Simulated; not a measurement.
# GaP: a line through an energy map

How does the energy of GaP (P6_3mc, No. 186; 4 atoms in the cell) vary with lattice constant a (and b), at lattice constant c = 6.138 Å?

Program: an electronic-structure code. Level of theory: DFT PBE, scalar-relativistic, plane waves, PAW. These are calculated values, not measurements.

20 further runs of the same task are left out: 20 set aside as unsound or not needed.

## Step 1: The starting structure

The structure is hexagonal, space group P6_3mc (No. 186). Conventional cell: a = 3.881 Å, b = 3.881 Å, c = 6.394 Å, α = 90.00°, β = 90.00°, γ = 120.00°. Ga (site symmetry 3m) has 4 P at 2.38 to 2.39 Å as nearest neighbours. P (site symmetry 3m) is surrounded by 4 Ga at 2.38 to 2.39 Å.

Coordinates:

```
Ga P
1.0
     3.88149    0.00000    0.00000
    -1.94075    3.36147    0.00000
     0.00000    0.00000    6.39427
Ga P
2 2
Cartesian
  1.9407 1.1205 3.1968
  0.0000 2.2410 -0.0003
  1.9407 1.1205 5.5889
  0.0000 2.2410 2.3918
```

It goes back to an entry of the Materials Project, which need not be the stable form.

This cell was relaxed beforehand with the same method: volume 20.86 Å³/atom, gap on the mesh 1.29 eV.

## Step 2: The scan

The energy is mapped over the lattice constants a and c of the conventional cell.

The axes are (1) lattice constant a (and b): 7 values from 3.765 to 3.998 Å; (2) lattice constant c: 7 values from 5.627 to 7.162 Å.

Nothing else is relaxed (fractional coordinates fixed). Energies count from the relaxed crystal. Points are written as (first, second).

## Step 3: Point (3.765 Å, 6.138 Å)

input.yaml reads:

```yaml
crystal:
  lattice:
    - [3.765, 0.0, 0.0]
    - [-1.8825, 3.2605856452, 0.0]
    - [0.0, 0.0, 6.1385]
  atoms:
    - { symbol: Ga, position: [0.6666666667, 0.3333333333, 0.4999502684] }
    - { symbol: Ga, position: [0.3333333333, 0.6666666667, 0.9999502684] }
    - { symbol: P, position: [0.6666666667, 0.3333333333, 0.8740497316] }
    - { symbol: P, position: [0.3333333333, 0.6666666667, 0.3740497316] }
basis:
  ecutwfc: 420
kpoints:
  mp_grid: { grid: [9, 9, 4] }
hamiltonian:
  xc: pbe
  pseudopotentials: { kind: paw, paw: { folder: soft_1 } }
scf:
  occupations: { method: gaussian, width: 0.05 }
output:
  forces: true
  stress: true
  eigenvalues: true
```

Command:

```console
dft run input.yaml --threads 1 --pin off --max-ram 2048MiB --backend cpu --events-out ev --progress --plain --runs-dir out
```

Standard output, shortened:

```text
Warning: RAYON_NUM_THREADS=1 ignored (pool sized by the plan → 1); use --threads N
[...]
Pseudopotentials: kind: paw
Pseudopotential: Ga, paw, valence charge 13, recommended cutoff 420 eV (normal), <dir>
Pseudopotential: P, paw, valence charge 5, recommended cutoff 420 eV (normal), <dir>
Functional definition: PBE
[...]
Crystal: 4 atoms, lattice volume = 75.357 Å³
Basis set: ecut = 420 eV, 1473 PW (Γ), exchange–correlation on 54×54×90 points (8 copies of the dense FFT grid, shifted against one another)
Bands: 22, of which v1, the nominal top of the filled ones, is band 18 counted from 1 (17 counted from 0)
Symmetry: 12 space group operations
Space group: P63mc (ITA 186), of the structure as read, at distance tolerance 4.2e-5 Å
k-points: 36 of 324 (time reversal used)
[...]
SCF iter   1: F=—  HF=-9079.208041 eV  |F-HF|=—  |Δ(HF+E_count)|=         —  Δρ=4.92e-2  dr2=1.52e0  ethr=3.10e-3  ⟨swp⟩=6.9  Hψ=4198  notcnv=0
[...]
SCF iter   8: F=-9078.860102 eV  HF=-9078.860101 eV  |F-HF|=8.51e-8  |Δ(HF+E_count)|=   3.99e-6  Δρ=7.30e-6  dr2=3.95e-8  ethr=2.78e-10  ⟨swp⟩=5.9  Hψ=4388  notcnv=0
[...]
SCF converged after 8 iterations
Free energy (F): -9078.860102 eV
[...]
E sigma→0 (E₀):  -9078.860102 eV
Fermi energy:    8.813563 eV
[...]
--- Forces (eV/Å), atoms counted from 1 ---
  atom   1  Ga    -0.00000000     0.00000000    -0.09479777
  atom   2  Ga    -0.00000000    -0.00000000    -0.09479777
  atom   3  P     -0.00000000    -0.00000000     0.09479322
  atom   4  P      0.00000000     0.00000000     0.09479322
[...]
--- Stress (GPa, compression-positive) ---
        8.975268       0.000000       0.000000
       -0.000000       8.975268      -0.000000
        0.000000       0.000000      11.680851
  P = ⅓ Tr σ = 9.8771 GPa (98.771 kbar)
--- Band table (eV; the first three rows and the last of 36) ---
  k-point 0: bands = ["-6.7794", "-6.6646", "-6.6546", "-6.6546", "-6.6358", "-6.6358", "-6.5521", "-6.5521", "-6.5249", "-6.5249", "-5.0573", "-2.6897", "0.9206", "6.6939", "6.6939", "7.9495", "8.1100", "8.1100", "9.5526", "10.6061", "11.6629", "11.6629"]
[...]
```

It took 13 s on 1 thread of Arm Neoverse N1, shared host; peak memory 0.35 GiB.

That is 58 meV/atom from the zero.

## Step 4: The run at (3.804 Å, 6.138 Å)

input.yaml: that of step 3 with these lines changed.

```diff
@@ -2,4 +2,4 @@
   lattice:
-    - [3.765, 0.0, 0.0]
-    - [-1.8825, 3.2605856452, 0.0]
+    - [3.8039, 0.0, 0.0]
+    - [-1.90195, 3.2942740335, 0.0]
     - [0.0, 0.0, 6.1385]
```

Command:

```console
dft run input.yaml --threads 1 --pin off --max-ram 2048MiB --backend cpu --events-out ev --progress --plain --runs-dir out
```

Standard output, shortened:

```text
[...]
SCF converged after 8 iterations
Free energy (F): -9078.932715 eV
[...]
E sigma→0 (E₀):  -9078.932715 eV
Fermi energy:    8.471074 eV
[...]
--- Forces (eV/Å), atoms counted from 1 ---
  atom   1  Ga     0.00000000    -0.00000000    -0.22031108
  atom   2  Ga    -0.00000000     0.00000000    -0.22031108
  atom   3  P      0.00000000     0.00000000     0.22031129
  atom   4  P     -0.00000000    -0.00000000     0.22031129
[...]
--- Stress (GPa, compression-positive) ---
        5.951009       0.000000       0.000000
       -0.000000       5.951009       0.000000
        0.000000       0.000000      10.921545
  P = ⅓ Tr σ = 7.6079 GPa (76.079 kbar)
--- Band table (eV; the first three rows and the last of 36) ---
  k-point 0: bands = ["-7.0082", "-6.9003", "-6.8864", "-6.8864", "-6.8681", "-6.8681", "-6.7920", "-6.7920", "-6.7656", "-6.7656", "-5.1678", "-2.8115", "0.7612", "6.3991", "6.3991", "7.6932", "7.8222", "7.8222", "9.1186", "10.1758", "11.3505", "11.3505"]
[...]
```

Run time: 13 s. Hardware: 1 thread of Arm Neoverse N1, shared host; peak memory 0.35 GiB.

On the map this point reads 40 meV/atom.

## Step 5: Variant: same input

input.yaml: that of step 4 with these lines changed.

```diff
@@ -21,3 +21,3 @@
   forces: true
+  eigenvalues: true
   stress: true
-  eigenvalues: true
```

Command:

```console
dft run input.yaml --threads 1 --pin off --max-ram 2048MiB --backend cpu --events-out ev --progress --plain --runs-dir out
```

Standard output, shortened:

```text
Warning: RAYON_NUM_THREADS=1 ignored (pool sized by the plan → 1); use --threads N
[...]
[... 4 set-up lines as earlier in the session ...]
[...]
Crystal: 4 atoms, lattice volume = 76.922 Å³
Basis set: ecut = 420 eV, 1485 PW (Γ), exchange–correlation on 54×54×90 points (8 copies of the dense FFT grid, shifted against one another)
Bands: 22, of which v1, the nominal top of the filled ones, is band 18 counted from 1 (17 counted from 0)
[... 1 set-up line as earlier in the session ...]
Space group: P63mc (ITA 186), of the structure as read, at distance tolerance 4.3e-5 Å
k-points: 36 of 324 (time reversal used)
[...]
SCF iter   1: F=—  HF=-9079.270052 eV  |F-HF|=—  |Δ(HF+E_count)|=         —  Δρ=4.85e-2  dr2=1.50e0  ethr=3.10e-3  ⟨swp⟩=6.9  Hψ=4208  notcnv=0
[...]
SCF iter   8: F=-9078.932715 eV  HF=-9078.932715 eV  |F-HF|=8.13e-8  |Δ(HF+E_count)|=   4.32e-6  Δρ=7.17e-6  dr2=3.71e-8  ethr=2.78e-10  ⟨swp⟩=6.0  Hψ=4400  notcnv=0
[...]
SCF converged after 8 iterations
Free energy (F): -9078.932715 eV
[...]
E sigma→0 (E₀):  -9078.932715 eV
Fermi energy:    8.471074 eV
[...]
--- Forces (eV/Å), atoms counted from 1 ---
  atom   1  Ga     0.00000000    -0.00000000    -0.22031108
  atom   2  Ga    -0.00000000     0.00000000    -0.22031108
  atom   3  P      0.00000000     0.00000000     0.22031129
  atom   4  P     -0.00000000    -0.00000000     0.22031129
[...]
--- Stress (GPa, compression-positive) ---
        5.951009       0.000000       0.000000
       -0.000000       5.951009       0.000000
        0.000000       0.000000      10.921545
  P = ⅓ Tr σ = 7.6079 GPa (76.079 kbar)
--- Band table (eV; the first three rows and the last of 36) ---
[... band rows left out ...]
[...]
```

Wall time 14 s (1 thread of Arm Neoverse N1, shared host); peak memory 0.35 GiB.

```
    run     ending  energy change  pressure (GPa)  gap (eV)  force (eV/Å)  cycles  time
 step 4  converged              0             7.6      1.30          0.22       8  13 s
variant  converged   0.0 meV/atom             7.6      1.30          0.22       8  14 s
```

Energy and cycle count are those of the reference, so the change (incidental keys) left the result and the number of cycles as they were.

## Step 6: The run at (3.843 Å, 6.138 Å)

input.yaml: that of step 4 with these lines changed.

```diff
@@ -2,4 +2,4 @@
   lattice:
-    - [3.8039, 0.0, 0.0]
-    - [-1.90195, 3.2942740335, 0.0]
+    - [3.8427, 0.0, 0.0]
+    - [-1.92135, 3.3278758191, 0.0]
     - [0.0, 0.0, 6.1385]
```

Command:

```console
dft run input.yaml --threads 1 --pin off --max-ram 2048MiB --backend cpu --events-out ev --progress --plain --runs-dir out
```

Standard output, shortened:

```text
Warning: RAYON_NUM_THREADS=1 ignored (pool sized by the plan → 1); use --threads N
[...]
[... 4 set-up lines as earlier in the session ...]
[...]
Crystal: 4 atoms, lattice volume = 78.499 Å³
Basis set: ecut = 420 eV, 1545 PW (Γ), exchange–correlation on 54×54×90 points (8 copies of the dense FFT grid, shifted against one another)
Bands: 22, of which v1, the nominal top of the filled ones, is band 18 counted from 1 (17 counted from 0)
[... 2 set-up lines as earlier in the session ...]
k-points: 36 of 324 (time reversal used)
[...]
SCF iter   1: F=—  HF=-9079.305935 eV  |F-HF|=—  |Δ(HF+E_count)|=         —  Δρ=4.78e-2  dr2=1.48e0  ethr=3.10e-3  ⟨swp⟩=6.8  Hψ=4169  notcnv=0
[...]
SCF iter   8: F=-9078.977736 eV  HF=-9078.977736 eV  |F-HF|=7.67e-8  |Δ(HF+E_count)|=   4.57e-6  Δρ=7.08e-6  dr2=3.52e-8  ethr=2.78e-10  ⟨swp⟩=5.8  Hψ=4303  notcnv=0
[...]
SCF converged after 8 iterations
Free energy (F): -9078.977736 eV
[...]
E sigma→0 (E₀):  -9078.977736 eV
Fermi energy:    8.124508 eV
[...]
--- Forces (eV/Å), atoms counted from 1 ---
  atom   1  Ga     0.00000000    -0.00000000    -0.33045604
  atom   2  Ga     0.00000000     0.00000000    -0.33045604
  atom   3  P      0.00000000     0.00000000     0.33046172
  atom   4  P     -0.00000000    -0.00000000     0.33046172
[...]
--- Stress (GPa, compression-positive) ---
        3.250719      -0.000000       0.000000
       -0.000000       3.250719       0.000000
        0.000000       0.000000      10.231271
  P = ⅓ Tr σ = 5.5776 GPa (55.776 kbar)
--- Band table (eV; the first three rows and the last of 36) ---
[... band rows left out ...]
[...]
```

It took 13 s on 1 thread of Arm Neoverse N1, shared host; peak memory 0.31 GiB.

Energy on the map's scale: 29 meV/atom.

## Step 7: Grid point (3.881 Å, 6.138 Å)

input.yaml: that of step 6 with these lines changed.

```diff
@@ -2,4 +2,4 @@
   lattice:
-    - [3.8427, 0.0, 0.0]
-    - [-1.92135, 3.3278758191, 0.0]
+    - [3.8814911334, 0.0, 0.0]
+    - [-1.9407455667, 3.3614699261, 0.0]
     - [0.0, 0.0, 6.1385]
```

Command:

```console
dft run input.yaml --threads 1 --pin off --max-ram 2048MiB --backend cpu --events-out ev --progress --plain --runs-dir out
```

Standard output, shortened:

```text
[...]
SCF converged after 8 iterations
Free energy (F): -9078.997825 eV
[...]
E sigma→0 (E₀):  -9078.997825 eV
Fermi energy:    7.790878 eV
[...]
--- Forces (eV/Å), atoms counted from 1 ---
  atom   1  Ga    -0.00000000    -0.00000000    -0.42699605
  atom   2  Ga     0.00000000     0.00000000    -0.42699605
  atom   3  P      0.00000000     0.00000000     0.42700051
  atom   4  P     -0.00000000    -0.00000000     0.42700051
[...]
--- Stress (GPa, compression-positive) ---
        0.839886       0.000000       0.000000
        0.000000       0.839886       0.000000
        0.000000       0.000000       9.601248
  P = ⅓ Tr σ = 3.7603 GPa (37.603 kbar)
--- Band table (eV; the first three rows and the last of 36) ---
  k-point 0: bands = ["-7.4540", "-7.3583", "-7.3372", "-7.3372", "-7.3198", "-7.3198", "-7.2571", "-7.2571", "-7.2322", "-7.2322", "-5.3807", "-3.0481", "0.4515", "5.8441", "5.8441", "7.1919", "7.2806", "7.2806", "8.2995", "9.3082", "10.7564", "10.7564"]
[...]
```

Wall time 13 s (1 thread of Arm Neoverse N1, shared host); peak memory 0.31 GiB.

Energy on the map's scale: 24 meV/atom.

## Step 8: Grid point (3.959 Å, 6.138 Å)

input.yaml: that of step 7 with these lines changed.

```diff
@@ -2,4 +2,4 @@
   lattice:
-    - [3.8814911334, 0.0, 0.0]
-    - [-1.9407455667, 3.3614699261, 0.0]
+    - [3.9591, 0.0, 0.0]
+    - [-1.97955, 3.4286811761, 0.0]
     - [0.0, 0.0, 6.1385]
```

Command:

```console
dft run input.yaml --threads 1 --pin off --max-ram 2048MiB --backend cpu --events-out ev --progress --plain --runs-dir out
```

Standard output, shortened:

```text
[...]
SCF converged after 8 iterations
Free energy (F): -9078.972109 eV
[...]
E sigma→0 (E₀):  -9078.972109 eV
Fermi energy:    7.160183 eV
[...]
--- Forces (eV/Å), atoms counted from 1 ---
  atom   1  Ga     0.00000000    -0.00000000    -0.58448672
  atom   2  Ga     0.00000000     0.00000000    -0.58448672
  atom   3  P     -0.00000000     0.00000000     0.58449117
  atom   4  P      0.00000000    -0.00000000     0.58449117
[...]
--- Stress (GPa, compression-positive) ---
       -3.212979      -0.000000       0.000000
        0.000000      -3.212979      -0.000000
        0.000000       0.000000       8.496012
  P = ⅓ Tr σ = 0.6900 GPa (6.900 kbar)
--- Band table (eV; the first three rows and the last of 36) ---
  k-point 0: bands = ["-7.8852", "-7.7999", "-7.7724", "-7.7724", "-7.7561", "-7.7561", "-7.7045", "-7.7045", "-7.6809", "-7.6809", "-5.5846", "-3.2780", "0.1522", "5.3296", "5.3296", "6.7035", "6.7786", "6.7786", "7.5396", "8.4621", "10.1986", "10.1986"]
[...]
```

Wall time 14 s (1 thread of Arm Neoverse N1, shared host); peak memory 0.31 GiB.

On the map this point reads 30 meV/atom.

## Step 9: Point (3.998 Å, 6.138 Å)

input.yaml: that of step 8 with these lines changed.

```diff
@@ -2,4 +2,4 @@
   lattice:
-    - [3.9591, 0.0, 0.0]
-    - [-1.97955, 3.4286811761, 0.0]
+    - [3.9979, 0.0, 0.0]
+    - [-1.99895, 3.4622829618, 0.0]
     - [0.0, 0.0, 6.1385]
```

Command:

```console
dft run input.yaml --threads 1 --pin off --max-ram 2048MiB --backend cpu --events-out ev --progress --plain --runs-dir out
```

Standard output, shortened:

```text
Warning: RAYON_NUM_THREADS=1 ignored (pool sized by the plan → 1); use --threads N
[...]
[... 4 set-up lines as earlier in the session ...]
[...]
Crystal: 4 atoms, lattice volume = 84.968 Å³
Basis set: ecut = 420 eV, 1701 PW (Γ), exchange–correlation on 54×54×90 points (8 copies of the dense FFT grid, shifted against one another)
Bands: 22, of which v1, the nominal top of the filled ones, is band 18 counted from 1 (17 counted from 0)
[... 1 set-up line as earlier in the session ...]
Space group: P63mc (ITA 186), of the structure as read, at distance tolerance 4.4e-5 Å
k-points: 36 of 324 (time reversal used)
[...]
SCF iter   1: F=—  HF=-9079.233537 eV  |F-HF|=—  |Δ(HF+E_count)|=         —  Δρ=4.51e-2  dr2=1.41e0  ethr=3.10e-3  ⟨swp⟩=6.8  Hψ=4161  notcnv=0
[...]
SCF iter   8: F=-9078.930373 eV  HF=-9078.930372 eV  |F-HF|=6.12e-8  |Δ(HF+E_count)|=   5.57e-6  Δρ=6.33e-6  dr2=3.19e-8  ethr=2.78e-10  ⟨swp⟩=5.9  Hψ=4641  notcnv=0
[...]
SCF converged after 8 iterations
Free energy (F): -9078.930373 eV
[...]
E sigma→0 (E₀):  -9078.930373 eV
Fermi energy:    6.862393 eV
[...]
--- Forces (eV/Å), atoms counted from 1 ---
  atom   1  Ga    -0.00000000    -0.00000000    -0.64769609
  atom   2  Ga    -0.00000000     0.00000000    -0.64769609
  atom   3  P      0.00000000     0.00000000     0.64770205
  atom   4  P     -0.00000000    -0.00000000     0.64770205
[...]
--- Stress (GPa, compression-positive) ---
       -4.897445       0.000000       0.000000
        0.000000      -4.897445       0.000000
        0.000000       0.000000       8.010794
  P = ⅓ Tr σ = -0.5947 GPa (-5.947 kbar)
--- Band table (eV; the first three rows and the last of 36) ---
[... band rows left out ...]
[...]
```

It took 14 s on 1 thread of Arm Neoverse N1, shared host; peak memory 0.32 GiB.

Energy on the map's scale: 40 meV/atom.

## Step 10: What came out

| lattice constant a (and b) (Å) | step | energy (meV/atom) | slope (meV/atom per Å) | pressure (GPa) | band gap on the k-mesh (eV) | largest force on an atom (eV/Å) |
| --- | --- | --- | --- | --- | --- | --- |
| 3.765 | 3 | 58 | −561 | 9.9 | 1.41 | 0.10 |
| 3.804 | 4 | 40 | −376 | 7.6 | 1.30 | 0.22 |
| 3.843 | 6 | 29 | −207 | 5.6 | 1.16 | 0.33 |
| 3.881 | 7 | 24 | −54 | 3.8 | 1.02 | 0.43 |
| 3.920 | – | 24 | 85 | 2.1 | 0.89 | 0.51 |
| 3.959 | 8 | 30 | 211 | 0.7 | 0.76 | 0.58 |
| 3.998 | 9 | 40 | 325 | −0.6 | 0.64 | 0.65 |

Energies count from the relaxed crystal. Rows without a step come from runs not printed here or follow by symmetry. Slopes come from the forces (and the stress, where the cell changes), not from differences of energies.

```
                                         run       outcome
step 5, run with same input (against step 4)  0.0 meV/atom
```

**Reading.** The lowest point of the line is at 3.881 Å, 24 meV/atom from the zero. A fit to energies and slopes at the lowest point and its two neighbours puts the minimum at 3.8960 Å, with a curvature of about 3600 meV/atom per Å². The highest point computed, at 3.765 Å, lies 34 meV/atom above the lowest. This is one cut through a surface in two coordinates; the map's lowest point lies off it. 

These are semilocal Kohn-Sham gaps, which aren't the measured quantity. Such gaps usually fall short of the measured ones.
